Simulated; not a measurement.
# GePHCl (quartet): PBE, revPBE, r2SCAN, PBE0, B3LYP, CAM-B3LYP over vertical spin and charge gaps and displaced geometries, cc-pVDZ, part 3 of 4

Gaussian basis; cc-pVDZ, all electrons in the functionals. The steps go on from the part before.

## 20. PBE0, charge 0, doublet

Input file in.yaml:

```yaml
crystal:
  periodic: [false, false, false]
  atoms:
    - {symbol: Cl, position_ang: [0.015099, -0.724902, 1.732758]}
    - {symbol: Ge, position_ang: [0.010213, 0.638031, 0.033528]}
    - {symbol: P, position_ang: [-0.084120, -0.645378, -1.988387]}
    - {symbol: H, position_ang: [1.317890, -0.651656, -2.261202]}
basis:
  gaussian: {orbitals: cc-pVDZ}
magnetization: {spin_polarized: true, initial_magnetization: 1}
hamiltonian: {xc: {name: PBE0}}
output: {orbitals: {seedname: orbitals}}
```

On the command line:

```
> dft run in.yaml --threads 1 --pin off --events-out ev --progress --plain --max-ram 2393MiB
```

Standard output (excerpt; [...] marks lines left out):

```text
Functional definition: PBE0
  name "PBE0"
  cite "Adamo & Barone, J. Chem. Phys. 110, 6158 (1999) doi:10.1063/1.478522"
  cite "Perdew, Burke & Ernzerhof, Phys. Rev. Lett. 77, 3865 (1996) doi:10.1103/PhysRevLett.77.3865"
  parent pbe
[...]
761 factors; integrals over basis functions are off by at most 8.9e-4 eV
[...]
mean field -78330.31634828 eV, -2878.5860316040 hartree, gradient 1.6e-5 eV, S^2 0.757306; 4 other end points of the search recorded, 0 dependent functions left out
reference -78330.31637018 eV, -2878.5860324088 hartree; 33, 32 occupied and 35, 36 virtual orbitals, 761 factors
Total energy: -78330.31637018 eV, -2878.5860324088 hartree
```

Wall time 7 s (1 thread of Arm Neoverse V2, shared host).

From the report: ⟨S²⟩ of the determinant 0.757 (pure doublet: 0.75).

From charge 0, quartet: -130.6 kJ/mol.

The fields below are evaluated on a grid from the run's orbitals.

Frontier orbitals at PBE0/cc-pVDZ (alpha spin), with the share of their density that lies nearest to each atom:

| orbital | energy (eV) | lies on |
| --- | --- | --- |
| HOMO | -6.61 | Ge2 42 %; P3 40 %; Cl1 13 % |
| LUMO | -3.12 | Ge2 79 %; Cl1 10 % |

ELF in a plane through or near 2 of the atoms.

Ten even steps from ' ' (0.00) to '@' (0.99):
```
                            ..::::::..                  
                          ..==**##**++::..              
                          ==##@@@@@@@@##++              
                        ..++%%@@@@@@@@%%**..            
                ....    ..++######%%@@%%++..            
              ..::::....::++==----++####==              
            ..::------------::****----==::              
            ..::--======++--::======::--::..::..        
          ..::==****++****==::++++::::==++****++--      
          ..--##%%%%****##++--::::::==####%%%%##++..    
          --##@@@@@@@@**++**==::::++##++--##@@%%**::    
          ==%%@@@@@@@@**====--::--####--::++%%%%**::    
          --##@@@@@@%%==::::..  ::##%%**++**%%##==..    
          ::++%%@@%%**::....    ::##%%%%%%%%%%++--..    
            ..----::..          ..++##%%####++--..      
                ..                --++****==--..        
                                    ..::::....          
                                                        
                                                        
                                                        
```
The map spans 9.9 Å across and 7.0 Å up, centred on the molecule. Atoms in the plane (x, y in Å): Ge2 (0.8, 0.9), H4 (-1.8, -0.5).

On the surface of density 0.002 e/bohr³ the electrostatic potential runs from -0.55 V near P3 to 2.19 V near Ge2.

The spin density lies nearest to P3 78 %; H4 10 %; Ge2 7 % (both signs).

## 21. PBE0, charge 0, sextet

in.yaml: that of step 20 with these lines changed.

```diff
@@ -9,3 +9,3 @@
   gaussian: {orbitals: cc-pVDZ}
-magnetization: {spin_polarized: true, initial_magnetization: 1}
+magnetization: {spin_polarized: true, initial_magnetization: 5}
 hamiltonian: {xc: {name: PBE0}}
```

The command is unchanged.

Standard output (excerpt; [...] marks lines left out):

```text
Functional definition: PBE0
  name "PBE0"
  cite "Adamo & Barone, J. Chem. Phys. 110, 6158 (1999) doi:10.1063/1.478522"
  cite "Perdew, Burke & Ernzerhof, Phys. Rev. Lett. 77, 3865 (1996) doi:10.1103/PhysRevLett.77.3865"
  parent pbe
[...]
761 factors; integrals over basis functions are off by at most 8.9e-4 eV
[...]
mean field -78322.72333072 eV, -2878.3069933552 hartree, gradient 5.4e-6 eV, S^2 8.756876; 6 other end points of the search recorded, 0 dependent functions left out
reference -78322.72335424 eV, -2878.3069942196 hartree; 35, 30 occupied and 33, 38 virtual orbitals, 761 factors
Total energy: -78322.72335424 eV, -2878.3069942196 hartree
```

It took 10 s on 1 thread of Arm Neoverse V2, shared host.

From the report: ⟨S²⟩ of the determinant 8.757 (pure sextet: 8.75).

From charge 0, quartet: +602.0 kJ/mol.

Orbitals, density, ELF and potential are computed afterwards from the orbital file.

Frontier orbitals at PBE0/cc-pVDZ (alpha spin), with the share of their density that lies nearest to each atom:

| orbital | energy (eV) | lies on |
| --- | --- | --- |
| HOMO-1 | -5.25 | Ge2 79 %; Cl1 11 % |
| HOMO | -2.49 | Ge2 57 %; P3 25 %; Cl1 14 % |
| LUMO | -0.31 | Ge2 56 %; P3 20 %; Cl1 16 % |

ELF in a plane through or near 2 of the atoms.

Ten even steps from '0' (0.00) to '9' (1.00):
```
0000000000000001222100000000
0000000000000113343210000000
0000000000000135565431000000
0000000000000246776431000000
0000000001000234466420000000
0000000112211122234420000000
0000000124432116622220000000
0000001234543224441222210000
0000011456543325522566643000
0000013788643332224778864100
0000036999952245446437876200
0000037999952134257325886200
0000036999831001168757875100
0000014898620000168888863100
0000001332100000147887531000
0000000010000000034654310000
0000000000000000001221100000
0000000000000000000000000000
0000000000000000000000000000
0000000000000000000000000000
```
The map spans 9.9 Å across and 7.0 Å up, centred on the molecule. Atoms in the plane (x, y in Å): Ge2 (0.8, 0.9), H4 (-1.8, -0.5).

On the surface of density 0.002 e/bohr³ the electrostatic potential runs from -0.74 V near Cl1 to 1.53 V near H4.

The spin density lies nearest to Ge2 44 %; P3 39 %; Cl1 11 %.

## 22. PBE0, charge 1, triplet

in.yaml: that of step 21 with these lines changed.

```diff
@@ -9,4 +9,5 @@
   gaussian: {orbitals: cc-pVDZ}
-magnetization: {spin_polarized: true, initial_magnetization: 5}
+total_charge: 1
+magnetization: {spin_polarized: true, initial_magnetization: 2}
 hamiltonian: {xc: {name: PBE0}}
-output: {orbitals: {seedname: orbitals}}
+output: {forces: true, orbitals: {seedname: orbitals}}
```

The command is unchanged.

Standard output:

```text
Functional definition: PBE0
  name "PBE0"
  cite "Adamo & Barone, J. Chem. Phys. 110, 6158 (1999) doi:10.1063/1.478522"
  cite "Perdew, Burke & Ernzerhof, Phys. Rev. Lett. 77, 3865 (1996) doi:10.1103/PhysRevLett.77.3865"
  parent pbe
  parameter a = 0.25
  parameter kappa = 0.804
  parameter beta = 0.06672455060314922
  exchange = (1 - a)*pbe_x(kappa = kappa, mu = beta*pi^2/3) + a*exact_x
  correlation = pbe_c(beta = beta)
761 factors; integrals over basis functions are off by at most 8.9e-4 eV
mean field evaluation 1: about -78318.5839 eV, gradient 2.1e1 eV
mean field evaluation 2: about -78295.4513 eV, gradient 6.3e1 eV
mean field evaluation 4: about -78321.6950 eV, gradient 2.7e0 eV
mean field evaluation 8: about -78321.8082 eV, gradient 2.2e-1 eV
mean field evaluation 16: about -78321.8088 eV, gradient 5.3e-4 eV
mean field -78321.80878171 eV, -2878.2733842990 hartree, gradient 6.2e-5 eV, S^2 2.015893; 0 other end points of the search recorded, 0 dependent functions left out
the calculation of the forces begins
reference -78321.80880507 eV, -2878.2733851574 hartree; 33, 31 occupied and 35, 37 virtual orbitals, 761 factors
Total energy: -78321.80880507 eV, -2878.2733851574 hartree
Atom 0 at     0.015099    -0.724902     1.732758 Å, force    -0.046785     0.667150    -0.964446 eV/Å
Atom 1 at     0.010213     0.638031     0.033528 Å, force     0.164048    -0.362815     1.275824 eV/Å
Atom 2 at    -0.084120    -0.645378    -1.988387 Å, force    -0.388520    -0.433138    -0.353417 eV/Å
Atom 3 at     1.317890    -0.651656    -2.261202 Å, force     0.271256     0.128803     0.042039 eV/Å
Dipole moment:     0.131359     0.211691    -0.688812 e Å
```

Run time: 4.5 s. Hardware: 1 thread of Arm Neoverse V2, shared host.

From the report: ⟨S²⟩ of the determinant 2.016 (pure triplet: 2.00).

From charge 0, quartet: +690.3 kJ/mol.

## 23. PBE0, charge 1, quintet

in.yaml: that of step 22 with these lines changed.

```diff
@@ -10,3 +10,3 @@
 total_charge: 1
-magnetization: {spin_polarized: true, initial_magnetization: 2}
+magnetization: {spin_polarized: true, initial_magnetization: 4}
 hamiltonian: {xc: {name: PBE0}}
```

The command is unchanged.

Standard output:

```text
Functional definition: PBE0
  name "PBE0"
  cite "Adamo & Barone, J. Chem. Phys. 110, 6158 (1999) doi:10.1063/1.478522"
  cite "Perdew, Burke & Ernzerhof, Phys. Rev. Lett. 77, 3865 (1996) doi:10.1103/PhysRevLett.77.3865"
  parent pbe
  parameter a = 0.25
  parameter kappa = 0.804
  parameter beta = 0.06672455060314922
  exchange = (1 - a)*pbe_x(kappa = kappa, mu = beta*pi^2/3) + a*exact_x
  correlation = pbe_c(beta = beta)
761 factors; integrals over basis functions are off by at most 8.9e-4 eV
mean field evaluation 1: about -78315.0488 eV, gradient 2.0e1 eV
mean field evaluation 2: about -78279.6251 eV, gradient 6.4e1 eV
mean field evaluation 4: about -78318.1298 eV, gradient 2.8e0 eV
mean field evaluation 8: about -78318.2719 eV, gradient 2.0e-1 eV
mean field evaluation 16: about -78318.2737 eV, gradient 9.2e-3 eV
mean field evaluation 32: about -78318.2738 eV, gradient 1.9e-5 eV
mean field -78318.27375812 eV, -2878.1434745784 hartree, gradient 1.9e-5 eV, S^2 6.007803; 4 other end points of the search recorded, 0 dependent functions left out
the calculation of the forces begins
reference -78318.27378222 eV, -2878.1434754641 hartree; 34, 30 occupied and 34, 38 virtual orbitals, 761 factors
Total energy: -78318.27378222 eV, -2878.1434754641 hartree
Atom 0 at     0.015099    -0.724902     1.732758 Å, force     0.107923     0.009932    -0.123864 eV/Å
Atom 1 at     0.010213     0.638031     0.033528 Å, force    -0.712245     0.281471     0.604851 eV/Å
Atom 2 at    -0.084120    -0.645378    -1.988387 Å, force     0.565135     0.386528     0.299296 eV/Å
Atom 3 at     1.317890    -0.651656    -2.261202 Å, force     0.039188    -0.677931    -0.780283 eV/Å
Dipole moment:     0.091017    -0.116892    -1.010435 e Å
```

Run time: 7.5 s. Hardware: 1 thread of Arm Neoverse V2, shared host.

From the report: ⟨S²⟩ of the determinant 6.008 (pure quintet: 6.00).

From charge 0, quartet: +1031.4 kJ/mol.

## 24. PBE0, displaced geometry v1

Input file in.yaml:

```yaml
crystal:
  periodic: [false, false, false]
  atoms:
    - {symbol: Cl, position_ang: [0.005510, -0.725935, 1.750603]}
    - {symbol: Ge, position_ang: [-0.000210, 0.620856, 0.040220]}
    - {symbol: P, position_ang: [-0.046579, -0.603243, -2.024308]}
    - {symbol: H, position_ang: [1.252655, -0.672336, -2.267320]}
basis:
  gaussian: {orbitals: cc-pVDZ}
magnetization: {spin_polarized: true, initial_magnetization: 3}
hamiltonian: {xc: {name: PBE0}}
output: {forces: true, orbitals: {seedname: orbitals}}
```

Same command.

Standard output:

```text
Functional definition: PBE0
  name "PBE0"
  cite "Adamo & Barone, J. Chem. Phys. 110, 6158 (1999) doi:10.1063/1.478522"
  cite "Perdew, Burke & Ernzerhof, Phys. Rev. Lett. 77, 3865 (1996) doi:10.1103/PhysRevLett.77.3865"
  parent pbe
  parameter a = 0.25
  parameter kappa = 0.804
  parameter beta = 0.06672455060314922
  exchange = (1 - a)*pbe_x(kappa = kappa, mu = beta*pi^2/3) + a*exact_x
  correlation = pbe_c(beta = beta)
759 factors; integrals over basis functions are off by at most 1.0e-3 eV
mean field evaluation 1: about -78328.2598 eV, gradient 7.8e0 eV
mean field evaluation 2: about -78328.2301 eV, gradient 8.8e0 eV
mean field evaluation 4: about -78328.7269 eV, gradient 4.9e-1 eV
mean field evaluation 8: about -78328.7883 eV, gradient 7.6e-2 eV
mean field evaluation 16: about -78328.7884 eV, gradient 5.5e-4 eV
mean field -78328.78841923 eV, -2878.5298812469 hartree, gradient 6.7e-5 eV, S^2 3.760951; 0 other end points of the search recorded, 0 dependent functions left out
the calculation of the forces begins
reference -78328.78844268 eV, -2878.5298821086 hartree; 34, 31 occupied and 34, 37 virtual orbitals, 759 factors
Total energy: -78328.78844268 eV, -2878.5298821086 hartree
Atom 0 at     0.005510    -0.725935     1.750603 Å, force    -0.015988    -0.227318     0.215715 eV/Å
Atom 1 at    -0.000210     0.620856     0.040220 Å, force     0.084588     0.320309    -0.150049 eV/Å
Atom 2 at    -0.046579    -0.603243    -2.024308 Å, force    -3.192858    -0.005739     0.434040 eV/Å
Atom 3 at     1.252655    -0.672336    -2.267320 Å, force     3.124257    -0.087252    -0.499705 eV/Å
Dipole moment:     0.137020     0.133754    -0.484480 e Å
```

Run time: 4.9 s. Hardware: 1 thread of Arm Neoverse V2, shared host.

From the report: ⟨S²⟩ of the determinant 3.761 (pure quartet: 3.75).

From charge 0, quartet: +16.9 kJ/mol.

Orbitals, density, ELF and potential are computed afterwards from the orbital file.

Frontier orbitals at PBE0/cc-pVDZ (alpha spin), with the share of their density that lies nearest to each atom:

| orbital | energy (eV) | lies on |
| --- | --- | --- |
| HOMO | -5.12 | Ge2 78 %; Cl1 12 % |
| LUMO | -0.60 | Ge2 56 %; P3 23 %; Cl1 16 % |

ELF in a plane through or near 2 of the atoms.

Values, 10 rows by 14 columns:
```
0.00 0.00 0.00 0.00 0.00 0.00 0.00 0.03 0.06 0.04 0.00 0.00 0.00 0.00
0.00 0.00 0.00 0.00 0.00 0.00 0.03 0.31 0.62 0.49 0.13 0.00 0.00 0.00
0.00 0.00 0.00 0.03 0.15 0.09 0.15 0.50 0.55 0.69 0.21 0.01 0.00 0.00
0.00 0.00 0.01 0.15 0.42 0.47 0.43 0.19 0.67 0.25 0.19 0.09 0.02 0.00
0.00 0.00 0.02 0.16 0.61 0.55 0.67 0.21 0.58 0.23 0.66 0.69 0.35 0.02
0.00 0.00 0.03 0.62 0.99 0.91 0.44 0.36 0.26 0.77 0.30 0.88 0.59 0.06
0.00 0.00 0.02 0.64 0.98 0.85 0.19 0.06 0.24 0.84 0.49 0.85 0.48 0.04
0.00 0.00 0.00 0.09 0.33 0.14 0.04 0.01 0.16 0.69 0.81 0.60 0.16 0.01
0.00 0.00 0.00 0.00 0.00 0.01 0.00 0.00 0.01 0.16 0.23 0.10 0.01 0.00
0.00 0.00 0.00 0.00 0.00 0.00 0.00 0.00 0.00 0.00 0.00 0.00 0.00 0.00
```
The map spans 9.9 Å across and 7.0 Å up, centred on the molecule. Atoms in the plane (x, y in Å): Ge2 (0.8, 0.9), H4 (-1.8, -0.5).

log10 of the density (e/Å³) in the same plane.

Ten even steps from ' ' (-4.0) to '@' (2.0):
```
                      ......::::::::::....              
                    ....::::::::::::::::::..            
              ......::::::------==------::::..          
            ....::::::------==========----::....        
          ..::::--------====++++++++++==--::::..        
        ..::::------======++++****++++====--::::..      
      ....::--======++++++++**%%%%##**++====--::::..    
      ..::----====++++++++**##@@@@%%**++++====----....  
      ..::--==++++++++++++****%%@@##**++++++++==--::..  
      ..::--==++********++++**####**********++====--::  
      ..::--==++******++++++++++++****####****++==--::..
      ..::--==++******++++====++++****##%%##**++==--::..
      ..::--==++++++++++==========++**####****++==--::  
      ....::--==++++======------==++++******++++==--::  
        ..::::------------::::----==++++++++====--::..  
          ..::::::::::::::::::::----==========--::....  
              ..................::::----------::..      
                                ....::::::::::....      
                                      ....              
                                                        
```
The map spans 9.9 Å across and 7.0 Å up, centred on the molecule. Atoms in the plane (x, y in Å): Ge2 (0.8, 0.9), H4 (-1.8, -0.5).

On the surface of density 0.002 e/bohr³ the electrostatic potential runs from -0.68 V near Cl1 to 1.25 V near H4.

The spin density lies nearest to Ge2 44 %; P3 42 %; H4 7 %; Cl1 7 %.

## 25. PBE0, displaced geometry v2

Input file in.yaml:

```yaml
crystal:
  periodic: [false, false, false]
  atoms:
    - {symbol: Cl, position_ang: [0.120151, -0.723356, 1.725836]}
    - {symbol: Ge, position_ang: [-0.049609, 0.647951, 0.038199]}
    - {symbol: P, position_ang: [-0.067321, -0.667882, -1.991896]}
    - {symbol: H, position_ang: [1.417797, -0.729429, -2.246497]}
basis:
  gaussian: {orbitals: cc-pVDZ}
magnetization: {spin_polarized: true, initial_magnetization: 3}
hamiltonian: {xc: {name: PBE0}}
output: {forces: true, orbitals: {seedname: orbitals}}
```

Same command.

Standard output:

```text
Functional definition: PBE0
  name "PBE0"
  cite "Adamo & Barone, J. Chem. Phys. 110, 6158 (1999) doi:10.1063/1.478522"
  cite "Perdew, Burke & Ernzerhof, Phys. Rev. Lett. 77, 3865 (1996) doi:10.1103/PhysRevLett.77.3865"
  parent pbe
  parameter a = 0.25
  parameter kappa = 0.804
  parameter beta = 0.06672455060314922
  exchange = (1 - a)*pbe_x(kappa = kappa, mu = beta*pi^2/3) + a*exact_x
  correlation = pbe_c(beta = beta)
759 factors; integrals over basis functions are off by at most 1.3e-3 eV
mean field evaluation 1: about -78328.4016 eV, gradient 7.7e0 eV
mean field evaluation 2: about -78328.2729 eV, gradient 9.5e0 eV
mean field evaluation 4: about -78328.8696 eV, gradient 5.0e-1 eV
mean field evaluation 8: about -78328.9247 eV, gradient 6.6e-2 eV
mean field evaluation 16: about -78328.9248 eV, gradient 5.7e-4 eV
mean field -78328.92475455 eV, -2878.5348914774 hartree, gradient 6.2e-5 eV, S^2 3.760925; 0 other end points of the search recorded, 0 dependent functions left out
the calculation of the forces begins
reference -78328.92477785 eV, -2878.5348923337 hartree; 34, 31 occupied and 34, 37 virtual orbitals, 759 factors
Total energy: -78328.92477785 eV, -2878.5348923337 hartree
Atom 0 at     0.120151    -0.723356     1.725836 Å, force    -0.004747    -0.173786     0.211921 eV/Å
Atom 1 at    -0.049609     0.647951     0.038199 Å, force     0.042805     0.172183    -0.226597 eV/Å
Atom 2 at    -0.067321    -0.667882    -1.991896 Å, force     1.038144    -0.100990    -0.192399 eV/Å
Atom 3 at     1.417797    -0.729429    -2.246497 Å, force    -1.076202     0.102594     0.207075 eV/Å
Dipole moment:     0.076195     0.141021    -0.467898 e Å
```

Wall time 4.8 s (1 thread of Arm Neoverse V2, shared host).

From the report: ⟨S²⟩ of the determinant 3.761 (pure quartet: 3.75).

From charge 0, quartet: +3.7 kJ/mol.

(Continued in part 4 of 4.)
